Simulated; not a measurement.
# RbB3P3S12: one candidate of a structure search, part 3 of 3

Where does this trial cell of RbB3P3S12 go when cell and atoms are let free?

DFT PBE, scalar-relativistic, plane waves, PAW. The steps go on from the part before.

## (4) Relaxation on the finer mesh

The end of the coarse run is made exact in the group found at a tolerance of 0.06 Å and reduced to its primitive cell.

input.yaml reads:

```yaml
crystal:
  lattice:
    - [8.467893369, 0.0, 0.0]
    - [0.0, 8.467893369, 0.0]
    - [0.0, 0.0, 8.467893369]
  atoms:
    - { symbol: Rb, position: [0.0, 0.0, 0.0] }
    - { symbol: B, position: [0.0, 0.5, 0.0] }
    - { symbol: B, position: [0.0, 0.0, 0.5] }
    - { symbol: B, position: [0.5, 0.0, 0.0] }
    - { symbol: P, position: [0.5, 0.0, 0.5] }
    - { symbol: P, position: [0.5, 0.5, 0.0] }
    - { symbol: P, position: [0.0, 0.5, 0.5] }
    - { symbol: S, position: [0.7715509965, 0.5, 0.0] }
    - { symbol: S, position: [0.2284490035, 0.5, 0.0] }
    - { symbol: S, position: [0.0, 0.5, 0.7715509965] }
    - { symbol: S, position: [0.0, 0.5, 0.2284490035] }
    - { symbol: S, position: [0.7715509965, 0.0, 0.5] }
    - { symbol: S, position: [0.2284490035, 0.0, 0.5] }
    - { symbol: S, position: [0.0, 0.7715509965, 0.5] }
    - { symbol: S, position: [0.0, 0.2284490035, 0.5] }
    - { symbol: S, position: [0.5, 0.0, 0.7715509965] }
    - { symbol: S, position: [0.5, 0.0, 0.2284490035] }
    - { symbol: S, position: [0.5, 0.7715509965, 0.0] }
    - { symbol: S, position: [0.5, 0.2284490035, 0.0] }
basis:
  ecutwfc: 420
kpoints:
  mp_grid: { grid: [6, 6, 6] }
hamiltonian:
  xc: pbe
scf:
  occupations: { method: gaussian, width: 0.1 }
output:
  forces: true
  stress: true
  eigenvalues: true
  write_density: true
  write_potential: true
  elf: true
  volumetric_format: npy
relax:
  adjacent_minimum: "off"
  f_tol: 0.01
  max_steps: 80
  cell: { stress_tol: 0.05 }
```

Launch:

```
dft run input.yaml --threads 1 --pin off --max-ram 2560MiB --backend cpu --events-out ev --progress --plain --runs-dir out
```

Standard output:

```text
Warning: RAYON_NUM_THREADS=1 ignored (pool sized by the plan → 1); use --threads N
Engine: dft, x86_64-unknown-linux-gnu
Pseudopotentials: kind: paw
Pseudopotential: Rb, paw, valence charge 9, recommended cutoff 420 eV (normal), Rb.paw
Pseudopotential: B, paw, valence charge 3, recommended cutoff 420 eV (normal), B.paw
Pseudopotential: P, paw, valence charge 5, recommended cutoff 420 eV (normal), P.paw
Pseudopotential: S, paw, valence charge 6, recommended cutoff 420 eV (normal), S.paw
Functional definition: PBE
  parameter kappa = 0.804
  parameter beta = 0.06672455060314922
  exchange = pbe_x(kappa = kappa, mu = beta*pi^2/3)
  correlation = pbe_c(beta = beta)
Crystal: 19 atoms, lattice volume = 607.192 Å³
Basis set: ecut = 420 eV, 11837 PW (Γ), exchange–correlation on 120×120×120 points (8 copies of the dense FFT grid, shifted against one another)
Bands: 72, of which v1, the nominal top of the filled ones, is band 53 counted from 1 (52 counted from 0)
Symmetry: 48 space group operations
Space group: Pm-3m (ITA 221), of the structure as read, at distance tolerance 8.5e-5 Å
k-points: 20 of 216
Non-local potential: Rb, projectors of the file, l = 0: 3, l = 1: 2, l = 2: 2
Non-local potential: B, projectors of the file, l = 0: 2, l = 1: 2, l = 2: 1
Non-local potential: P, projectors of the file, l = 0: 2, l = 1: 2, l = 2: 2
Non-local potential: S, projectors of the file, l = 0: 2, l = 1: 2, l = 2: 2
PAW form: soft (Blöchl's): semilocal exchange-correlation on the pseudo side does not see the compensation charge
PAW one-centre angular grid: Rb, 110 points (default); XC on 64 Gauss nodes
PAW one-centre angular grid: B, 110 points (default); XC on 64 Gauss nodes
PAW one-centre angular grid: P, 110 points (default); XC on 64 Gauss nodes
PAW one-centre angular grid: S, 110 points (default); XC on 64 Gauss nodes
Initial density: superposition of atomic densities (neutral atoms: chi_scale 0, normalization atom), corrected by the library's trained network
Initial wavefunctions: pseudopotential atomic-orbital guess
Functional: x = pbe(κ = 0.804, μ = 0.2195149727645171), c = pbe(β = 0.06672455060314922)
SCF iter   1: F=—  HF=-16816.222707 eV  |F-HF|=—  |Δ(HF+E_count)|=         —  Δρ=5.35e-3  dr2=2.45e-1  ethr=1.77e-3  ⟨swp⟩=8.4  Hψ=7793  notcnv=0  defer=23
preconditioner: auto → LDOS  [metal: Δε(μ)=0.008 eV  Ē_g=8.995 eV  σ=0.100 eV  W_gap=0.04  n_scr=80 (ndim 8)  ℏωp=15.3 eV  f_vac=0.249  D(μ)=11.65/eV (n_scr^D=80)  β→1.0]
SCF iter   2: F=—  HF=-16816.181174 eV  |F-HF|=—  |Δ(HF+E_count)|=   4.15e-2  Δρ=2.32e-3  dr2=5.42e-2  ethr=2.33e-4  ⟨swp⟩=2.8  Hψ=2751  notcnv=0  defer=219
SCF iter   3: F=—  HF=-16816.170494 eV  |F-HF|=—  |Δ(HF+E_count)|=   1.07e-2  Δρ=3.09e-4  dr2=1.66e-3  ethr=5.17e-5  ⟨swp⟩=2.0  Hψ=2035  notcnv=0  defer=219
SCF iter   4: F=—  HF=-16816.170346 eV  |F-HF|=—  |Δ(HF+E_count)|=   1.48e-4  Δρ=1.12e-4  dr2=9.86e-5  ethr=1.58e-6  ⟨swp⟩=2.4  Hψ=2345  notcnv=0  defer=219
SCF iter   5: F=—  HF=-16816.171204 eV  |F-HF|=—  |Δ(HF+E_count)|=   8.58e-4  Δρ=2.60e-5  dr2=2.99e-6  ethr=9.39e-8  ⟨swp⟩=2.7  Hψ=2748  notcnv=0  defer=210
SCF iter   6: F=—  HF=-16816.171207 eV  |F-HF|=—  |Δ(HF+E_count)|=   2.78e-6  Δρ=6.12e-6  dr2=1.84e-7  ethr=2.85e-9  ⟨swp⟩=2.5  Hψ=2409  notcnv=0  defer=210
SCF iter   7: F=-16816.171207 eV  HF=-16816.171207 eV  |F-HF|=1.72e-9  |Δ(HF+E_count)|=   2.55e-7  Δρ=6.96e-7  dr2=3.18e-9  ethr=9.52e-11  ⟨swp⟩=21.1  Hψ=13402  notcnv=0
SCF 1 converged in 7 iterations: F = -16816.171207 eV  dr2 = 3.18e-9
relax step   1: F+E_penalty+E_count = -16816.17120743 eV  Δ(F+E_penalty+E_count) = +0.000e0 eV  max|allowed force component| = 1.150e-1 eV/Å  Δτ_max = 0.0000 Å  P = -0.120 GPa  Ω = 607.192 Å³  (7 SCF iters, dr2 threshold 1.00e-7 eV, accepted)
[... 11 lines left out ...]
relax step   2: F+E_penalty+E_count = -16816.17619277 eV  Δ(F+E_penalty+E_count) = -4.985e-3 eV  max|allowed force component| = 7.787e-2 eV/Å  Δτ_max = 0.0033 Å  P = -0.069 GPa  Ω = 605.426 Å³  energy of the carried Pulay correction = +1.631e-4 eV  (4 SCF iters, dr2 threshold 8.27e-7 eV, accepted)
[... 9 lines left out ...]
relax step   3: F+E_penalty+E_count = -16816.18003733 eV  Δ(F+E_penalty+E_count) = -3.845e-3 eV  max|allowed force component| = 9.126e-5 eV/Å  Δτ_max = 0.0064 Å  P = +0.008 GPa  Ω = 602.456 Å³  energy of the carried Pulay correction = +4.384e-4 eV  (5 SCF iters, dr2 threshold 3.79e-7 eV, accepted)
[... 9 lines left out ...]
relax step   4: F+E_penalty+E_count = -16816.17963755 eV  Δ(F+E_penalty+E_count) = +3.998e-4 eV  max|allowed force component| = 1.117e-4 eV/Å  Δτ_max = 0.0000 Å  P = +0.007 GPa  Ω = 602.456 Å³  stress off target by 7.11e-3 GPa  SCF on the basis re-selected at this cell (its energy is not comparable with the rows above)  (4 SCF iters)
basis re-selected at this cell: Δ(F+E_penalty+E_count) = +3.998e-4 eV, ΔP = -0.001 GPa vs the last step (what re-selecting the basis moved, of the pressure what is left beyond the Pulay correction that the steps carried, after the strain that the cell walked since its last selection, with what the two solves' SCF thresholds leave and, on support functions, any second-order correction that the steps lacked; it is no measure of the basis error at this ecutwfc). This SCF's stress stands 7.11e-3 GPa from its target on what of the cell is left free (relax.cell.stress_tol is 5.00e-2 GPa) and its largest allowed force component is 1.12e-4 eV/Å (relax.f_tol is 1.00e-2 eV/Å): within both
WARN: The input density's exchange-correlation potential varies sharply where the density is thin. Do not read a vacuum level from v_tot or v_xc, or from such a field of the output density. On a cell that repeats whose density bears no net charge and no dipole along the vacuum's axis use v_es (v_loc + v_h of the components); under efield.dipole_correction with no amplitude use v_es + v_field, which holds any external_charges[].barrier, or the levels of the report's work_function block, which leave it out; under a non-zero efield.amplitude the vacuum is tilted and has no level; on a cell that repeats and bears such a dipole with no correction it is tilted too, and efield.dipole_correction with no amplitude gives each side of its ramp a level where efield: is served; in a cell that repeats whose density bears a net charge (total_charge, or a fill off its count) it is curved and has none; of a slab under crystal.periodic whose density bears no net charge use v_es, which has a level on each side, short of where the two are joined; of another it falls or rises all the way out and has none; of a slab beside external_charges read slab_vacuum_level instead, which it has where they leave it neutral. The grid or the basis barely resolves most such structure, and the values can differ between equally converged runs; as a rule a tighter scf.convergence.dr2_threshold does not remove it. Where the density itself ripples (under the LDA too) a higher basis.ecutwfc lessens it. The files hold the spikes' plane waves up to the density's cutoff. Files: v_tot and the like, and their columns of v_z.tsv (output.write_potential); v_xc and the like, and their columns of v_comp_z.tsv (output.write_potential_components); where files of the output density stand in their place, no point of their own thin density is over the threshold below, and this is of outcome.potential() and, of a run that writes arrays (npy), the arrays of these names. Measured: with its Gaussian average of σ = 0.25 Å subtracted twice, the exchange-correlation potential is over 0.1 eV at 1233 of the grid points where the equally averaged density (valence and model cores) is under 1e-3 e/Å³, and 0.936 eV at the most among them, at an averaged density of 7.4e-5 e/Å³. See output.write_potential in the manual, Limitations
SCF converged after 4 iterations
Free energy (F): -16816.179638 eV
Harris-Foulkes:  -16816.179638 eV  (|F-HF|=4.73e-11)
Internal energy: -16816.123048 eV  (E = F + TS)
E sigma→0 (E₀):  -16816.151343 eV
Entropy (-TS):   -0.056590 eV (-2.978 meV/atom)
Fermi energy:    1.552974 eV
--- Per-component energies (eV) ---
  E_band       = -546.878401
  E_kinetic    = 1798.712471
  E_local      = -4696.462647  (includes V_loc(G=0)·N_el)
  E_nonlocal   = 655.646378
  E_hartree    = 1639.533638
  E_xc         = -1558.220439
  E_vxc        = -1457.930593  (∫ρ·V_xc dr)
  E_paw        = -11763.499110  (= ΣΔE_a)
  E_vpaw       = -125.911167  (= ΣTr[D̂ρ^β])
  E_aug_tail   = 0.000022  (compensation charges beyond the density's cutoff)
  E_ewald      = -2891.833362
  E_smearing   = -0.056590  (= −TS)
  E_closure    = -0.000000  (closes the sum)
  Σ components = -16816.179638   (vs F -16816.179638, Δ=0.00e0)
--- Forces (eV/Å), atoms counted from 1 ---
  atom   1  Rb    -0.00000000    -0.00000000     0.00000000
  atom   2  B     -0.00000000     0.00000000    -0.00000000
  atom   3  B      0.00000000     0.00000000     0.00000000
  atom   4  B     -0.00000000     0.00000000    -0.00000000
  atom   5  P      0.00000000    -0.00000000     0.00000000
  atom   6  P      0.00000000    -0.00000000    -0.00000000
  atom   7  P      0.00000000    -0.00000000    -0.00000000
  atom   8  S     -0.00011174    -0.00000000    -0.00000000
  atom   9  S      0.00011174     0.00000000     0.00000000
  atom  10  S      0.00000000     0.00000000    -0.00011174
  atom  11  S     -0.00000000    -0.00000000     0.00011174
  atom  12  S     -0.00011174     0.00000000    -0.00000000
  atom  13  S      0.00011174    -0.00000000     0.00000000
  atom  14  S     -0.00000000    -0.00011174    -0.00000000
  atom  15  S      0.00000000     0.00011174     0.00000000
  atom  16  S      0.00000000     0.00000000    -0.00011174
  atom  17  S     -0.00000000    -0.00000000     0.00011174
  atom  18  S     -0.00000000    -0.00011174     0.00000000
  atom  19  S      0.00000000     0.00011174    -0.00000000
  max |Σ_I F_I| component: 2.11e-18 eV/Å
--- Stress (GPa, compression-positive) ---
        0.007105       0.000000       0.000000
        0.000000       0.007105       0.000000
        0.000000       0.000000       0.007105
  P = ⅓ Tr σ = 0.0071 GPa (0.071 kbar)
--- Band table (eV; the first three rows and the last of 20) ---
  k-point 0: bands = ["-26.1118", "-13.6695", "-13.2090", "-13.2090", "-11.6857", "-11.6857", "-11.5243", "-11.5243", "-11.5243", "-11.5184", "-11.5184", "-11.5184", "-10.1449", "-10.1449", "-10.1449", "-9.9270", "-9.3336", "-7.1686", "-7.1686", "-5.0981", "-5.0981", "-5.0981", "-5.0581", "-5.0581", "-5.0581", "-4.1719", "-4.1719", "-2.5494", "-2.1674", "-2.1674", "-2.1674", "-2.0380", "-2.0380", "-2.0380", "-1.4162", "-1.4162", "-1.4162", "-1.3465", "-1.3465", "-1.3465", "0.6806", "0.6806", "0.6806", "0.9169", "0.9169", "0.9169", "1.1116", "1.1116", "1.1116", "1.1287", "1.8412", "1.8412", "1.8412", "2.5448", "2.5448", "2.5448", "2.6874", "2.6874", "3.5077", "3.5077", "3.5077", "3.8623", "3.8623", "3.8623", "4.2532", "4.5351", "4.5351", "4.5351", "5.4018", "5.8904", "5.8904", "6.9262"]
[... 3 lines left out ...]
--- Relaxed structure (3 steps of the walk, 3 accepted, 1 SCFs on fresh bases) ---
  F+E_penalty+E_count = -16816.17963755 eV   max|allowed force component| = 1.117e-4 eV/Å   (the final SCF, on the basis selected at the relaxed cell)
  cell:  # Å, volume = 602.4555 Å³
    - [8.445816980892165, 7.222237291452133e-35, -7.222237291452134e-35]
    - [4.574083617919684e-34, 8.445816980892165, -1.6049416203226965e-35]
    - [-7.222237291452134e-35, -1.6049416203226965e-35, 8.445816980892165]
  atoms:
    - { symbol: Rb, position: [-8.086536249261054e-21, -1.6173072498521856e-20, -5.391024166173963e-21] }
    - { symbol: B, position: [-8.086536249260971e-21, 0.5, -5.391024166173977e-21] }
    - { symbol: B, position: [-8.086536249260971e-21, -1.6173072498521895e-20, 0.5] }
    - { symbol: B, position: [0.5, -1.6173072498521925e-20, -5.3910241661739765e-21] }
    - { symbol: P, position: [0.5, -1.61730724985219e-20, 0.5] }
    - { symbol: P, position: [0.5, 0.5, -5.391024166173973e-21] }
    - { symbol: P, position: [-8.086536249260916e-21, 0.5, 0.5] }
    - { symbol: S, position: [0.7704096341444563, 0.5, -5.3910241661739735e-21] }
    - { symbol: S, position: [0.2295903658555437, 0.5, -5.391024166173962e-21] }
    - { symbol: S, position: [-8.086536249261027e-21, 0.5, 0.7704096341444563] }
    - { symbol: S, position: [-8.086536249261021e-21, 0.5, 0.2295903658555437] }
    - { symbol: S, position: [0.7704096341444563, -1.6173072498521856e-20, 0.5] }
    - { symbol: S, position: [0.2295903658555437, -1.6173072498521922e-20, 0.5] }
    - { symbol: S, position: [-8.086536249261048e-21, 0.7704096341444563, 0.5] }
    - { symbol: S, position: [-8.086536249260971e-21, 0.2295903658555437, 0.5] }
    - { symbol: S, position: [0.5, -1.6173072498521925e-20, 0.7704096341444563] }
    - { symbol: S, position: [0.5, -1.6173072498521925e-20, 0.2295903658555437] }
    - { symbol: S, position: [0.5, 0.7704096341444563, -5.39102416617398e-21] }
    - { symbol: S, position: [0.5, 0.2295903658555437, -5.391024166173966e-21] }
```

It took 4.4 min on 1 thread of Intel Xeon Platinum 8488C (Sapphire Rapids), shared host; peak memory 1.1 GiB.

Relaxation path:

| step | E - E(step 1) (eV/cell) | largest force component (eV/Å) | pressure (GPa) | volume (Å³) |
| --- | --- | --- | --- | --- |
| 1 | 0.0000 | 0.1150 | -0.12 | 607.19 |
| 2 | -0.0050 | 0.0779 | -0.07 | 605.43 |
| 3 | -0.0088 | 0.0001 | 0.01 | 602.46 |
| 4 | -0.0084 | 0.0001 | 0.01 | 602.46 |

Step 1 is the start. Step 4 repeats the geometry before it on a plane-wave basis chosen anew for that cell, so its energy need not be comparable with the rows above.

|  | before | after | change |
| --- | --- | --- | --- |
| a (Å) | 8.468 | 8.446 | -0.3 % |
| b (Å) | 8.468 | 8.446 | -0.3 % |
| c (Å) | 8.468 | 8.446 | -0.3 % |
| volume (Å³/atom) | 31.96 | 31.71 | -0.8 % |
| shortest distance (Å) | 1.934 | 1.939 | +0.2 % |
| space group (0.01 Å) | Pm-3m | Pm-3m | same |

The run keeps the 48 symmetry operations of the start, so it could not have lowered the symmetry.

Density in a lattice plane of the grid's cell (edges 8.45 and 8.45 Å, at 1.000 of the third edge), which holds Rb and B and P and S.

Values in e/Å³, 12 rows by 12 columns:
```
1.60 0.64 0.04 0.01 0.05 0.33 0.77 0.33 0.05 0.01 0.04 0.64
0.09 0.04 0.01 0.01 0.10 0.73 1.12 0.73 0.10 0.01 0.01 0.04
0.01 0.01 0.01 0.02 0.13 1.01 0.36 1.01 0.13 0.02 0.01 0.01
0.05 0.05 0.10 0.13 0.11 0.38 0.81 0.38 0.11 0.13 0.10 0.05
0.35 0.33 0.73 1.01 0.38 0.41 0.70 0.41 0.38 1.01 0.73 0.33
0.26 0.77 1.12 0.36 0.81 0.70 0.06 0.70 0.81 0.36 1.12 0.77
0.35 0.33 0.73 1.01 0.38 0.41 0.70 0.41 0.38 1.01 0.73 0.33
0.05 0.05 0.10 0.13 0.11 0.38 0.81 0.38 0.11 0.13 0.10 0.05
0.01 0.01 0.01 0.02 0.13 1.01 0.36 1.01 0.13 0.02 0.01 0.01
0.09 0.04 0.01 0.01 0.10 0.73 1.12 0.73 0.10 0.01 0.01 0.04
1.60 0.64 0.04 0.01 0.05 0.33 0.77 0.33 0.05 0.01 0.04 0.64
0.85 1.60 0.09 0.01 0.05 0.35 0.26 0.35 0.05 0.01 0.09 1.60
```
Columns run along the first of these edges and rows up along the second, over one cell in 12 and 12 even steps from the bottom left corner. Atoms in the plane (fractional): Rb at (1.00, 1.00), B at (1.00, 0.50), B at (0.50, 1.00), P at (0.50, 0.50), S at (0.77, 0.50), S at (0.23, 0.50), S at (0.50, 0.77), S at (0.50, 0.23).

ELF in the same plane.

Ten even steps from '0' (0.00) to '9' (0.91):
```
689840002465456420004898
998610002478887420001689
764100025788888752000146
000000037995159973000000
000000016995059961000000
000134202688788620243100
333479841146764114897433
555799984246764248999755
147886687574247578668874
028960068781018786006982
147886687574247578668874
555799984246764248999755
333479841146764114897433
000134202688788620243100
000000016995059961000000
000000037995159973000000
764100025788888752000146
998610002478887420001689
689840002465456420004898
049950002440004420005994
```
Columns run along the first of these edges and rows up along the second, over one cell in 24 and 20 even steps from the bottom left corner. Atoms in the plane (fractional): Rb at (1.00, 1.00), B at (1.00, 0.50), B at (0.50, 1.00), P at (0.50, 0.50), S at (0.77, 0.50), S at (0.23, 0.50), S at (0.50, 0.77), S at (0.50, 0.23).

Both are smooth fields of the valence electrons: close to the nuclei they are not physical.

Maxima of ELF outside the ion cores: 0.92 beside S, off the lines to its neighbours, 0.9 Å from S; 0.91 beside P, off the lines to its neighbours, 0.8 Å from P; 0.82 on the S–B line, 0.8 Å from S.

## (5) A further run, with the input changed

input.yaml reads:

```yaml
crystal:
  lattice:
    - [8.4458169809, 0.0, 0.0]
    - [0.0, 8.4458169809, 0.0]
    - [0.0, 0.0, 8.4458169809]
  atoms:
    - { symbol: Rb, position: [0.0, 0.0, 0.0] }
    - { symbol: B, position: [0.0, 0.5, 0.0] }
    - { symbol: B, position: [0.0, 0.0, 0.5] }
    - { symbol: B, position: [0.5, 0.0, 0.0] }
    - { symbol: P, position: [0.5, 0.0, 0.5] }
    - { symbol: P, position: [0.5, 0.5, 0.0] }
    - { symbol: P, position: [0.0, 0.5, 0.5] }
    - { symbol: S, position: [0.7704096341, 0.5, 0.0] }
    - { symbol: S, position: [0.2295903659, 0.5, 0.0] }
    - { symbol: S, position: [0.0, 0.5, 0.7704096341] }
    - { symbol: S, position: [0.0, 0.5, 0.2295903659] }
    - { symbol: S, position: [0.7704096341, 0.0, 0.5] }
    - { symbol: S, position: [0.2295903659, 0.0, 0.5] }
    - { symbol: S, position: [0.0, 0.7704096341, 0.5] }
    - { symbol: S, position: [0.0, 0.2295903659, 0.5] }
    - { symbol: S, position: [0.5, 0.0, 0.7704096341] }
    - { symbol: S, position: [0.5, 0.0, 0.2295903659] }
    - { symbol: S, position: [0.5, 0.7704096341, 0.0] }
    - { symbol: S, position: [0.5, 0.2295903659, 0.0] }
basis:
  ecutwfc: 420
kpoints:
  mp_grid: { grid: [6, 6, 6] }
hamiltonian:
  xc: pbe
scf:
  occupations: { method: gaussian, width: 0.1 }
  max_iter: 50
output:
  forces: true
  eigenvalues: true
  stress: true
total_charge: 10
```

Launch:

```
dft run input.yaml --threads 1 --pin off --max-ram 2560MiB --backend cpu --events-out ev --progress --plain --runs-dir out
```

Standard output (excerpt; [...] marks lines left out):

```text
Warning: RAYON_NUM_THREADS=1 ignored (pool sized by the plan → 1); use --threads N
[...]
[... 5 set-up lines as earlier in the session ...]
[...]
  atom   5  P     -0.00000000    -0.00000000     0.00000000
  atom   6  P     -0.00000000    -0.00000000     0.00000000
  atom   7  P      0.00000000    -0.00000000     0.00000000
  atom   8  S      0.31148030    -0.00000000     0.00000000
[...]
--- Stress (GPa, compression-positive) ---
       -1.793015       0.000000       0.000000
        0.000000      -1.793015       0.000000
        0.000000       0.000000      -1.793015
  P = ⅓ Tr σ = -1.7930 GPa (-17.930 kbar)
--- Band table (eV; the first three rows and the last of 20) ---
[...]
```

Wall time 49 s (1 thread of Intel Xeon Platinum 8488C (Sapphire Rapids), shared host); peak memory 1.1 GiB.

## (6) Checking the result

This run ends as converged. That alone doesn't make the input a sound one.

Look at the input: total_charge is 10. The typed charge changes the electron count, so this is no longer the system that was meant.

The way back: delete total_charge (the default then holds).

| run | ending | energy change | pressure (GPa) | gap (eV) | force (eV/Å) | cycles | time |
| --- | --- | --- | --- | --- | --- | --- | --- |
| step 4 | converged | - | 0.0 | 0.00 | 0.00 | - | 4.4 min |
| altered | converged | not comparable | -1.8 | 0.00 | 0.31 | 8 | 49 s |

After a change of charge the difference of the totals has no physical meaning; the pressure goes from 0.0 to -1.8 GPa and the largest force goes from 0.00 to 0.31 eV/Å. A charged periodic cell is neutralised by a uniform background, so its energy and pressure also depend on the cell's size.

## (7) What came out

The summary covers parts 1 to 3. Changes of volume or cell count from the first structure of part 1.

| quantity | value |
| --- | --- |
| symmetry at the end (tolerance 0.05 Å) | space group Pm-3m (No. 221) |
| conventional cell | a = 8.446 Å, b = 8.446 Å, c = 8.446 Å, α = 90.00°, β = 90.00°, γ = 90.00° |
| volume | 31.71 Å³/atom |
| energy over the elements, black P | +0.56 eV/atom |
| gap on the mesh | none (metal) |

**Reading.** The space group Pm-3m (No. 221) is kept, and the volume per atom grows by 75.8 % from the first guess. The formation energy is positive, so the separate elements lie lower. No finished test with a distortion of lower symmetry is shown, so the end may be a saddle point. Spin polarisation is off in the runs that give these values; a magnetic solution could lie lower.
